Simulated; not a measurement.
**Be2B2S5: from a guess to a relaxed structure**

Where does this trial cell of Be2B2S5 go when cell and atoms are let free?

Program: an electronic-structure code. Level of theory: DFT PBE, scalar-relativistic, plane waves, PAW. These are calculated values, not measurements.

### 1 The starting structure

It takes space group P4/mmm (No. 123, tetragonal). The conventional cell has a = 4.080 Å, b = 4.080 Å, c = 7.707 Å, α = 90.00°, β = 90.00°, γ = 90.00°. Be (site symmetry 4mm) has 5 S at 2.03 to 2.04 Å as nearest neighbours. B (site symmetry 4/mmm) is surrounded by 8 S at 2.67 Å. B (site symmetry 4/mmm) is surrounded by 12 S at 2.89 to 2.94 Å. S (site symmetry 2mm) is surrounded by 2 Be at 2.04 Å. Around S (site symmetry 4/mmm) lie 2 Be at 2.03 Å.

Coordinates:

```cif
data_structure
_symmetry_space_group_name_H-M 'P4/mmm'
_symmetry_Int_Tables_number 123
_cell_length_a 4.0804
_cell_length_b 4.0804
_cell_length_c 7.7067
_cell_angle_alpha 90.000
_cell_angle_beta 90.000
_cell_angle_gamma 90.000
_cell_volume 128.31
loop_
_atom_site_label
_atom_site_type_symbol
_atom_site_symmetry_multiplicity
_atom_site_Wyckoff_symbol
_atom_site_fract_x
_atom_site_fract_y
_atom_site_fract_z
_atom_site_occupancy
Be1 Be 2 h 0.50000 0.50000 0.23624 1
B1 B 1 a 0.00000 0.00000 0.00000 1
B2 B 1 b 0.00000 0.00000 0.50000 1
S1 S 4 i 0.50000 0.00000 0.22446 1
S2 S 1 d 0.50000 0.50000 0.50000 1
```

Recipe of the guess: species swapped into a database cell of Eu2Ti2O5 (P4/mmm, No. 123), with B on the Eu sites, Be on the Ti sites and S on the O sites. Its size is a rough estimate.

### 2 A first look at the guess

input.yaml

```yaml
crystal:
  lattice:
    - [4.08036486, 0.0, 0.0]
    - [0.0, 4.08036486, 0.0]
    - [0.0, 0.0, 7.7067002]
  atoms:
    - { symbol: Be, position: [0.5, 0.5, 0.236238] }
    - { symbol: Be, position: [0.5, 0.5, 0.763762] }
    - { symbol: B, position: [0.0, 0.0, 0.0] }
    - { symbol: B, position: [0.0, 0.0, 0.5] }
    - { symbol: S, position: [0.5, 0.0, 0.224462] }
    - { symbol: S, position: [0.5, 0.0, 0.775538] }
    - { symbol: S, position: [0.5, 0.5, 0.5] }
    - { symbol: S, position: [0.0, 0.5, 0.224462] }
    - { symbol: S, position: [0.0, 0.5, 0.775538] }
basis:
  ecutwfc: 420
kpoints:
  mp_grid: { grid: [4, 4, 2] }
hamiltonian:
  xc: pbe
scf:
  occupations: { method: gaussian, width: 0.1 }
  lower_state_search: "off"
output:
  forces: true
  stress: true
  eigenvalues: true
```

Command:

```bash
$ dft run input.yaml --threads 1 --pin off --max-ram 2048MiB --backend cpu --events-out ev --progress --plain --runs-dir out
```

What it wrote, cut to the lines that bear on the results:

```text
[...]
SCF converged after 7 iterations
Free energy (F): -4998.070854 eV
[...]
E sigma→0 (E₀):  -4998.059866 eV
Entropy (-TS):   -0.021976 eV (-2.442 meV/atom)
Fermi energy:    6.858050 eV
[...]
--- Forces (eV/Å), atoms counted from 1 ---
  atom   1  Be     0.00000000     0.00000000     0.29572018
  atom   2  Be     0.00000000     0.00000000    -0.29572018
  atom   3  B      0.00000000     0.00000000     0.00000000
  atom   4  B     -0.00000000    -0.00000000     0.00000000
  atom   5  S      0.00000000     0.00000000    -1.19438734
  atom   6  S      0.00000000     0.00000000     1.19438734
  atom   7  S      0.00000000     0.00000000     0.00000000
  atom   8  S      0.00000000     0.00000000    -1.19438734
[...]
--- Stress (GPa, compression-positive) ---
        8.689314       0.000000       0.000000
        0.000000       8.689314       0.000000
        0.000000       0.000000       2.256199
  P = ⅓ Tr σ = 6.5449 GPa (65.449 kbar)
--- Band table (eV; the first three rows and the last of 12) ---
  k-point 0: bands = ["-8.6561", "-7.8074", "-5.5481", "-4.3003", "-4.0351", "0.4128", "0.4128", "0.6658", "1.0547", "1.0547", "1.2231", "2.7011", "4.7950", "4.7950", "4.9955", "5.5296", "6.0425", "6.0425", "6.4815", "6.6094", "6.7390", "6.7390", "7.7206", "9.2824", "9.2824", "10.3753", [...]
[...]
```

Wall time 5.3 s (1 thread of Arm Neoverse N1, shared host); peak memory 0.35 GiB.

From the probe: pressure 6.5 GPa, largest force 1.19 eV/Å, gap on this mesh none (metal). A guess like this is first relaxed loosely on the coarse mesh.

### 3 Rough relaxation on the coarse mesh

Edit input.yaml of step 2 so:

```diff
@@ -28 +28,6 @@
   eigenvalues: true
+relax:
+  adjacent_minimum: "off"
+  f_tol: 0.04
+  max_steps: 70
+  cell: { stress_tol: 0.4 }
```

Command:

```bash
$ dft run input.yaml --threads 1 --pin off --max-ram 2048MiB --backend cpu --events-out ev --progress --plain --runs-dir out
```

What it wrote:

```text
Warning: RAYON_NUM_THREADS=1 ignored (pool sized by the plan → 1); use --threads N
Engine: dft, aarch64-unknown-linux-gnu
Pseudopotentials: kind: paw
Pseudopotential: Be, paw, valence charge 2, recommended cutoff 420 eV (normal), Be.paw
Pseudopotential: B, paw, valence charge 3, recommended cutoff 420 eV (normal), B.paw
Pseudopotential: S, paw, valence charge 6, recommended cutoff 420 eV (normal), S.paw
Functional definition: PBE
  parameter kappa = 0.804
  parameter beta = 0.06672455060314922
  exchange = pbe_x(kappa = kappa, mu = beta*pi^2/3)
  correlation = pbe_c(beta = beta)
Crystal: 9 atoms, lattice volume = 128.312 Å³
Basis set: ecut = 420 eV, 2497 PW (Γ), exchange–correlation on 60×60×108 points (8 copies of the dense FFT grid, shifted against one another)
Bands: 29, of which v1, the nominal top of the filled ones, is band 20 counted from 1 (19 counted from 0)
Symmetry: 16 space group operations
Space group: P4/mmm (ITA 123), of the structure as read, at distance tolerance 5.0e-5 Å
k-points: 12 of 32
Non-local potential: Be, projectors of the file, l = 0: 2, l = 1: 2, l = 2: 1
Non-local potential: B, projectors of the file, l = 0: 2, l = 1: 2, l = 2: 1
Non-local potential: S, projectors of the file, l = 0: 2, l = 1: 2, l = 2: 2
PAW form: soft (Blöchl's): semilocal exchange-correlation on the pseudo side does not see the compensation charge
PAW one-centre angular grid: Be, 110 points (default); XC on 64 Gauss nodes
PAW one-centre angular grid: B, 110 points (default); XC on 64 Gauss nodes
PAW one-centre angular grid: S, 110 points (default); XC on 64 Gauss nodes
Initial density: superposition of atomic densities (neutral atoms: chi_scale 0, normalization atom), corrected by the library's trained network
Initial wavefunctions: pseudopotential atomic-orbital guess
Functional: x = pbe(κ = 0.804, μ = 0.2195149727645171), c = pbe(β = 0.06672455060314922)
SCF iter   1: F=—  HF=-4998.085794 eV  |F-HF|=—  |Δ(HF+E_count)|=         —  Δρ=5.61e-3  dr2=6.92e-2  ethr=1.77e-3  ⟨swp⟩=8.5  Hψ=1829  notcnv=0
preconditioner: auto → Resta (q_TF=auto, 2.247 Å⁻¹)  ε∞=7.1  [insulator: Δε(μ)=0.119 eV  Ē_g=8.416 eV  σ=0.100 eV  W_gap=0.57  n_scr=28 (ndim 8)  ℏωp=20.7 eV  f_vac=0.000  D(μ)=3.84/eV (n_scr^D=36)  ε∞_Penn≈7.1]
SCF iter   2: F=—  HF=-4998.074272 eV  |F-HF|=—  |Δ(HF+E_count)|=   1.15e-2  Δρ=3.12e-3  dr2=2.20e-2  ethr=1.73e-4  ⟨swp⟩=1.0  Hψ=444  notcnv=0
preconditioner: auto → Kerker (q_TF=auto, 2.247 Å⁻¹)  [metal: Δε(μ)=0.098 eV  Ē_g=8.437 eV  σ=0.100 eV  W_gap=0.49  n_scr=28 (ndim 8)  ℏωp=20.7 eV  f_vac=0.000  D(μ)=4.08/eV (n_scr^D=36)]
SCF iter   3: F=—  HF=-4998.070384 eV  |F-HF|=—  |Δ(HF+E_count)|=   3.89e-3  Δρ=4.25e-4  dr2=2.53e-4  ethr=5.50e-5  ⟨swp⟩=2.3  Hψ=480  notcnv=0
SCF iter   4: F=—  HF=-4998.070478 eV  |F-HF|=—  |Δ(HF+E_count)|=   9.40e-5  Δρ=1.02e-4  dr2=3.32e-5  ethr=6.34e-7  ⟨swp⟩=2.0  Hψ=483  notcnv=0
SCF iter   5: F=—  HF=-4998.070850 eV  |F-HF|=—  |Δ(HF+E_count)|=   3.72e-4  Δρ=5.40e-5  dr2=1.18e-5  ethr=8.31e-8  ⟨swp⟩=2.2  Hψ=453  notcnv=0  defer=1
SCF iter   6: F=—  HF=-4998.070854 eV  |F-HF|=—  |Δ(HF+E_count)|=   3.73e-6  Δρ=9.87e-6  dr2=5.49e-7  ethr=2.94e-8  ⟨swp⟩=2.1  Hψ=482  notcnv=0  defer=1
SCF iter   7: F=-4998.070854 eV  HF=-4998.070854 eV  |F-HF|=1.51e-8  |Δ(HF+E_count)|=   9.14e-9  Δρ=2.87e-6  dr2=2.87e-8  ethr=2.50e-10  ⟨swp⟩=8.1  Hψ=1476  notcnv=0
SCF 1 converged in 7 iterations: F = -4998.070854 eV  dr2 = 2.87e-8
relax step   1: F+E_penalty+E_count = -4998.07085416 eV  Δ(F+E_penalty+E_count) = +0.000e0 eV  max|allowed force component| = 1.194e0 eV/Å  Δτ_max = 0.0000 Å  P = +6.545 GPa  Ω = 128.312 Å³  (7 SCF iters, dr2 threshold 1.00e-7 eV, accepted)
Crystal: 9 atoms, lattice volume = 130.443 Å³
Basis set: ecut = 420 eV, 2529 PW (Γ), exchange–correlation on 60×60×108 points (8 copies of the dense FFT grid, shifted against one another)
Initial density: handed on by an earlier stage of this run
Initial wavefunctions: those handed on with the density
iter 1 solved again at ethr=2.91e-4 eV; its pass at ethr=3.10e-3 eV (dr2=1.16e-1 eV) is discarded
SCF iter   1: F=—  HF=-4999.122640 eV  |F-HF|=—  |Δ(HF+E_count)|=         —  Δρ=8.48e-3  dr2=1.12e-1  ethr=2.91e-4  ⟨swp⟩=1.0  Hψ=1985  notcnv=0
preconditioner: auto → Kerker (q_TF=auto, 2.240 Å⁻¹)  [metal: Δε(μ)=0.064 eV  Ē_g=8.419 eV  σ=0.100 eV  W_gap=0.35  n_scr=20 (ndim 8)  ℏωp=20.6 eV  f_vac=0.000  D(μ)=5.06/eV (n_scr^D=38)]
SCF iter   2: F=—  HF=-4999.108541 eV  |F-HF|=—  |Δ(HF+E_count)|=   1.41e-2  Δρ=4.85e-3  dr2=4.11e-2  ethr=2.79e-4  ⟨swp⟩=1.0  Hψ=348  notcnv=0
SCF iter   3: F=—  HF=-4999.101665 eV  |F-HF|=—  |Δ(HF+E_count)|=   6.88e-3  Δρ=6.84e-4  dr2=1.26e-3  ethr=1.03e-4  ⟨swp⟩=2.2  Hψ=516  notcnv=0
SCF iter   4: F=—  HF=-4999.101579 eV  |F-HF|=—  |Δ(HF+E_count)|=   8.52e-5  Δρ=1.51e-4  dr2=9.81e-5  ethr=3.16e-6  ⟨swp⟩=2.2  Hψ=581  notcnv=0
SCF iter   5: F=—  HF=-4999.101803 eV  |F-HF|=—  |Δ(HF+E_count)|=   2.24e-4  Δρ=4.68e-5  dr2=8.85e-6  ethr=2.45e-7  ⟨swp⟩=2.1  Hψ=538  notcnv=0
SCF iter   6: F=-4999.101804 eV  HF=-4999.101804 eV  |F-HF|=1.54e-8  |Δ(HF+E_count)|=   1.23e-7  Δρ=8.57e-6  dr2=1.25e-7  ethr=2.25e-9  ⟨swp⟩=6.1  Hψ=1504  notcnv=0
SCF 2 converged in 6 iterations: F = -4999.101804 eV  dr2 = 1.25e-7
relax step   2: F+E_penalty+E_count = -4999.10180360 eV  Δ(F+E_penalty+E_count) = -1.031e0 eV  max|allowed force component| = 1.235e0 eV/Å  Δτ_max = 0.1948 Å  P = +1.790 GPa  Ω = 130.443 Å³  energy of the carried Pulay correction = -3.291e-4 eV  (6 SCF iters, dr2 threshold 9.00e-7 eV, accepted)
Crystal: 9 atoms, lattice volume = 131.376 Å³
Basis set: ecut = 420 eV, 2553 PW (Γ), exchange–correlation on 60×60×108 points (8 copies of the dense FFT grid, shifted against one another)
iter 1 solved again at ethr=9.13e-4 eV; its pass at ethr=3.10e-3 eV (dr2=3.65e-1 eV) is discarded
SCF iter   1: F=—  HF=-4999.947564 eV  |F-HF|=—  |Δ(HF+E_count)|=         —  Δρ=1.29e-2  dr2=3.49e-1  ethr=9.13e-4  ⟨swp⟩=1.0  Hψ=2053  notcnv=0
preconditioner: auto → Kerker (q_TF=auto, 2.238 Å⁻¹)  [metal: Δε(μ)=0.078 eV  Ē_g=8.540 eV  σ=0.100 eV  W_gap=0.42  n_scr=20 (ndim 8)  ℏωp=20.5 eV  f_vac=0.000  D(μ)=5.92/eV (n_scr^D=46)]
SCF iter   2: F=—  HF=-4999.899965 eV  |F-HF|=—  |Δ(HF+E_count)|=   4.76e-2  Δρ=6.55e-3  dr2=1.14e-1  ethr=8.73e-4  ⟨swp⟩=1.0  Hψ=348  notcnv=0
SCF iter   3: F=—  HF=-4999.879469 eV  |F-HF|=—  |Δ(HF+E_count)|=   2.05e-2  Δρ=1.19e-3  dr2=6.82e-3  ethr=2.86e-4  ⟨swp⟩=1.0  Hψ=348  notcnv=0
SCF iter   4: F=—  HF=-4999.878374 eV  |F-HF|=—  |Δ(HF+E_count)|=   1.10e-3  Δρ=3.01e-4  dr2=3.14e-4  ethr=1.70e-5  ⟨swp⟩=1.2  Hψ=399  notcnv=0
SCF iter   5: F=—  HF=-4999.878447 eV  |F-HF|=—  |Δ(HF+E_count)|=   7.28e-5  Δρ=1.14e-4  dr2=3.06e-5  ethr=7.84e-7  ⟨swp⟩=2.2  Hψ=491  notcnv=0
SCF iter   6: F=—  HF=-4999.878451 eV  |F-HF|=—  |Δ(HF+E_count)|=   4.80e-6  Δρ=2.70e-5  dr2=1.69e-6  ethr=7.66e-8  ⟨swp⟩=2.0  Hψ=509  notcnv=0
SCF iter   7: F=-4999.878452 eV  HF=-4999.878452 eV  |F-HF|=3.52e-8  |Δ(HF+E_count)|=   5.96e-7  Δρ=7.70e-6  dr2=1.00e-7  ethr=2.25e-9  ⟨swp⟩=6.5  Hψ=1466  notcnv=0
SCF 3 converged in 7 iterations: F = -4999.878452 eV  dr2 = 1.00e-7
relax step   3: F+E_penalty+E_count = -4999.87845197 eV  Δ(F+E_penalty+E_count) = -7.766e-1 eV  max|allowed force component| = 8.204e-1 eV/Å  Δτ_max = 0.1949 Å  P = +1.105 GPa  Ω = 131.376 Å³  energy of the carried Pulay correction = -4.715e-4 eV  (7 SCF iters, dr2 threshold 9.00e-7 eV, accepted)
[... 13 lines left out ...]
relax step   4: F+E_penalty+E_count = -5000.33948288 eV  Δ(F+E_penalty+E_count) = -4.610e-1 eV  max|allowed force component| = 4.376e-1 eV/Å  Δτ_max = 0.1949 Å  P = +1.865 GPa  Ω = 133.470 Å³  energy of the carried Pulay correction = -7.873e-4 eV  (6 SCF iters, dr2 threshold 9.00e-7 eV, accepted)
[... 12 lines left out ...]
relax step   5: F+E_penalty+E_count = -5000.34644205 eV  Δ(F+E_penalty+E_count) = -6.959e-3 eV  max|allowed force component| = 4.625e-1 eV/Å  Δτ_max = 0.1008 Å  P = -0.144 GPa  Ω = 137.409 Å³  energy of the carried Pulay correction = -1.368e-3 eV  (6 SCF iters, dr2 threshold 9.00e-7 eV, accepted)
[... 11 lines left out ...]
relax step   6: F+E_penalty+E_count = -5000.39357379 eV  Δ(F+E_penalty+E_count) = -4.713e-2 eV  max|allowed force component| = 9.117e-2 eV/Å  Δτ_max = 0.0544 Å  P = +0.494 GPa  Ω = 135.838 Å³  energy of the carried Pulay correction = -1.139e-3 eV  (6 SCF iters, dr2 threshold 9.00e-7 eV, accepted)
[... 11 lines left out ...]
relax step   7: F+E_penalty+E_count = -5000.40236944 eV  Δ(F+E_penalty+E_count) = -8.796e-3 eV  max|allowed force component| = 3.917e-2 eV/Å  Δτ_max = 0.0126 Å  P = +0.027 GPa  Ω = 136.648 Å³  energy of the carried Pulay correction = -1.257e-3 eV  (6 SCF iters, dr2 threshold 9.00e-7 eV, accepted)
Basis set: ecut = 420 eV, 2657 PW (Γ), exchange–correlation on 60×60×100 points (8 copies of the dense FFT grid, shifted against one another)
Initial wavefunctions: pseudopotential atomic-orbital guess (no wavefunctions were taken with the density)
iter 1 solved again at ethr=5.88e-7 eV; its pass at ethr=3.10e-3 eV (dr2=2.35e-4 eV) is discarded
SCF iter   1: F=—  HF=-5000.405125 eV  |F-HF|=—  |Δ(HF+E_count)|=         —  Δρ=8.59e-5  dr2=1.70e-6  ethr=5.88e-7  ⟨swp⟩=3.0  Hψ=2781  notcnv=0
preconditioner: auto → Kerker (q_TF=auto, 2.223 Å⁻¹)  [metal: Δε(μ)=0.095 eV  Ē_g=8.824 eV  σ=0.100 eV  W_gap=0.43  n_scr=20 (ndim 8)  ℏωp=20.1 eV  f_vac=0.000  D(μ)=3.88/eV (n_scr^D=36)]
SCF iter   2: F=—  HF=-5000.405315 eV  |F-HF|=—  |Δ(HF+E_count)|=   1.90e-4  Δρ=4.55e-5  dr2=3.33e-7  ethr=4.24e-9  ⟨swp⟩=2.0  Hψ=554  notcnv=0
SCF iter   3: F=—  HF=-5000.405319 eV  |F-HF|=—  |Δ(HF+E_count)|=   3.87e-6  Δρ=8.04e-6  dr2=2.25e-8  ethr=8.32e-10  ⟨swp⟩=2.0  Hψ=587  notcnv=0
SCF iter   4: F=-5000.405319 eV  HF=-5000.405319 eV  |F-HF|=5.25e-10  |Δ(HF+E_count)|=   1.09e-7  Δρ=1.07e-6  dr2=3.20e-9  ethr=1.44e-11  ⟨swp⟩=5.0  Hψ=1307  notcnv=0
SCF 8 converged in 4 iterations: F = -5000.405319 eV  dr2 = 3.20e-9
relax step   8: F+E_penalty+E_count = -5000.40531877 eV  Δ(F+E_penalty+E_count) = -2.949e-3 eV  max|allowed force component| = 3.904e-2 eV/Å  Δτ_max = 0.0000 Å  P = +0.057 GPa  Ω = 136.648 Å³  stress off target by 2.39e-1 GPa  SCF on the basis re-selected at this cell (its energy is not comparable with the rows above)  (4 SCF iters)
basis re-selected at this cell: Δ(F+E_penalty+E_count) = -2.949e-3 eV, ΔP = +0.030 GPa vs the last step (what re-selecting the basis moved, of the pressure what is left beyond the Pulay correction that the steps carried, after the strain that the cell walked since its last selection, with what the two solves' SCF thresholds leave and, on support functions, any second-order correction that the steps lacked; it is no measure of the basis error at this ecutwfc). The dense FFT grid was sized anew with the basis: this SCF ran on 30×30×50 points, the steps before it on 30×30×54, so part of this shift can come from that change (see relax.cell in the input reference). This SCF's stress stands 2.39e-1 GPa from its target on what of the cell is left free (relax.cell.stress_tol is 4.00e-1 GPa) and its largest allowed force component is 3.90e-2 eV/Å (relax.f_tol is 4.00e-2 eV/Å): within both
SCF converged after 4 iterations
Free energy (F): -5000.405319 eV
Harris-Foulkes:  -5000.405319 eV  (|F-HF|=5.25e-10)
Internal energy: -5000.385936 eV  (E = F + TS)
E sigma→0 (E₀):  -5000.395627 eV
Entropy (-TS):   -0.019383 eV (-2.154 meV/atom)
Fermi energy:    6.833988 eV
--- Per-component energies (eV) ---
  E_band       = 9.384116
  E_kinetic    = 642.203074
  E_local      = -727.879122  (includes V_loc(G=0)·N_el)
  E_nonlocal   = 183.605676
  E_hartree    = 243.074129
  E_xc         = -579.640613
  E_vxc        = -542.641471  (∫ρ·V_xc dr)
  E_paw        = -3276.552996  (= ΣΔE_a)
  E_vpaw       = -32.053149  (= ΣTr[D̂ρ^β])
  E_aug_tail   = 0.000006  (compensation charges beyond the density's cutoff)
  E_ewald      = -1485.196091
  E_smearing   = -0.019383  (= −TS)
  E_closure    = 0.000000  (closes the sum)
  Σ components = -5000.405319   (vs F -5000.405319, Δ=0.00e0)
--- Forces (eV/Å), atoms counted from 1 ---
  atom   1  Be    -0.00000000     0.00000000    -0.03904400
  atom   2  Be     0.00000000     0.00000000     0.03904400
  atom   3  B     -0.00000000    -0.00000000     0.00000000
  atom   4  B      0.00000000     0.00000000     0.00000000
  atom   5  S     -0.00000000     0.00000000     0.02304145
  atom   6  S      0.00000000     0.00000000    -0.02304145
  atom   7  S      0.00000000     0.00000000     0.00000000
  atom   8  S     -0.00000000     0.00000000     0.02304145
  atom   9  S      0.00000000     0.00000000    -0.02304145
  max |Σ_I F_I| component: 3.47e-17 eV/Å
--- Stress (GPa, compression-positive) ---
        0.204894      -0.000000       0.000000
       -0.000000       0.204894      -0.000000
        0.000000      -0.000000      -0.238669
  P = ⅓ Tr σ = 0.0570 GPa (0.570 kbar)
--- Band table (eV; the first three rows and the last of 12) ---
  k-point 0: bands = ["-10.0850", "-7.2977", "-7.0004", "-6.2015", "-4.1427", "-0.5539", "-0.5539", "-0.0713", "1.5601", "1.8559", "1.8559", "2.0967", "2.2291", "3.3145", "3.3145", "3.5589", "4.6360", "4.6360", "6.2908", "6.2908", "6.5522", "6.8282", "7.6104", "8.5783", "9.2442", "9.2442", "9.7763", "10.6753", "10.6753"]
  k-point 1: bands = ["-10.0588", "-7.3785", "-7.2956", "-5.6453", "-4.1532", "-0.9721", "-0.5102", "-0.5102", "1.5980", "1.5980", "1.9371", "2.3015", "2.8499", "3.4224", "3.5464", "3.5464", "4.8284", "4.8284", "6.0621", "6.2608", "6.2608", "7.4552", "8.1011", "8.1724", "8.4959", "9.5089", "9.5089", "9.6065", "9.6065"]
  k-point 2: bands = ["-9.7670", "-7.8258", "-6.6837", "-6.1188", "-4.7103", "-0.5664", "-0.1574", "-0.0949", "1.3301", "1.4134", "2.0861", "2.1727", "2.5054", "2.5256", "2.6659", "4.7322", "4.8230", "4.9771", "5.4192", "5.4329", "6.6012", "8.0741", "8.3633", "8.4784", "8.5285", "9.2809", "9.9163", "10.1797", "10.9355"]
  k-point 11: bands = ["-8.6446", "-8.6446", "-5.9722", "-5.6076", "-5.6076", "-2.9439", "-1.8601", "0.4955", "0.5426", "0.9330", "0.9330", "2.0300", "2.5460", "3.1301", "3.1301", "5.3180", "5.5517", "6.4126", "6.9234", "7.6914", "8.4182", "8.4182", "8.9193", "8.9193", "9.5636", "9.7668", "9.7668", "11.4004", "11.4004"]
--- Relaxed structure (7 steps of the walk, 7 accepted, 1 SCFs on fresh bases) ---
  F+E_penalty+E_count = -5000.40531877 eV   max|allowed force component| = 3.904e-2 eV/Å   (the final SCF, on the basis selected at the relaxed cell)
  cell:  # Å, volume = 136.6484 Å³
    - [4.293423811849858, -2.1812830903657507e-33, 0.0]
    - [-1.5580593502612506e-33, 4.293423811849858, 0.0]
    - [0.0, 0.0, 7.4130504269147]
  atoms:
    - { symbol: Be, position: [0.5, 0.5, 0.23236998447045568] }
    - { symbol: Be, position: [0.5, 0.5, 0.7676300155295446] }
    - { symbol: B, position: [-1.7850347020549826e-33, 2.185865479712473e-34, 0.0] }
    - { symbol: B, position: [-3.1630518281874964e-34, 4.34305043766677e-36, 0.5000000000000001] }
    - { symbol: S, position: [0.5, -4.182439515820979e-34, 0.1508873415977126] }
    - { symbol: S, position: [0.5, 5.338674264414909e-35, 0.8491126584022873] }
    - { symbol: S, position: [0.5, 0.5, 0.5000000000000001] }
    - { symbol: S, position: [9.647308075971864e-34, 0.5, 0.1508873415977126] }
    - { symbol: S, position: [1.341224113934167e-33, 0.5, 0.8491126584022873] }
```

Wall time 47 s (1 thread of Arm Neoverse N1, shared host); peak memory 0.37 GiB.

Step by step:

```
step  E - E(step 1) (eV/cell)  largest force component (eV/Å)  pressure (GPa)  volume (Å³)
   1                   0.0000                          1.1944            6.54       128.31
   2                  -1.0310                          1.2351            1.79       130.44
   3                  -1.8076                          0.8204            1.10       131.38
   4                  -2.2686                          0.4376            1.87       133.47
   5                  -2.2756                          0.4625           -0.14       137.41
   6                  -2.3227                          0.0912            0.49       135.84
   7                  -2.3315                          0.0392            0.03       136.65
   8                  -2.3345                          0.0390            0.06       136.65
```

Step 1 is the start. Step 8 repeats the geometry before it on a plane-wave basis chosen anew for that cell, so its energy need not be comparable with the rows above.

|  | before | after | change |
| --- | --- | --- | --- |
| a (Å) | 4.080 | 4.293 | +5.2 % |
| b (Å) | 4.080 | 4.293 | +5.2 % |
| c (Å) | 7.707 | 7.413 | -3.8 % |
| volume (Å³/atom) | 14.26 | 15.18 | +6.5 % |
| shortest distance (Å) | 2.033 | 1.984 | -2.4 % |
| space group (0.01 Å) | P4/mmm | P4/mmm | same |

Forces and stress were held to the start's 16 operations: a distortion of lower symmetry was not tested.

[end of part 1 of 3]
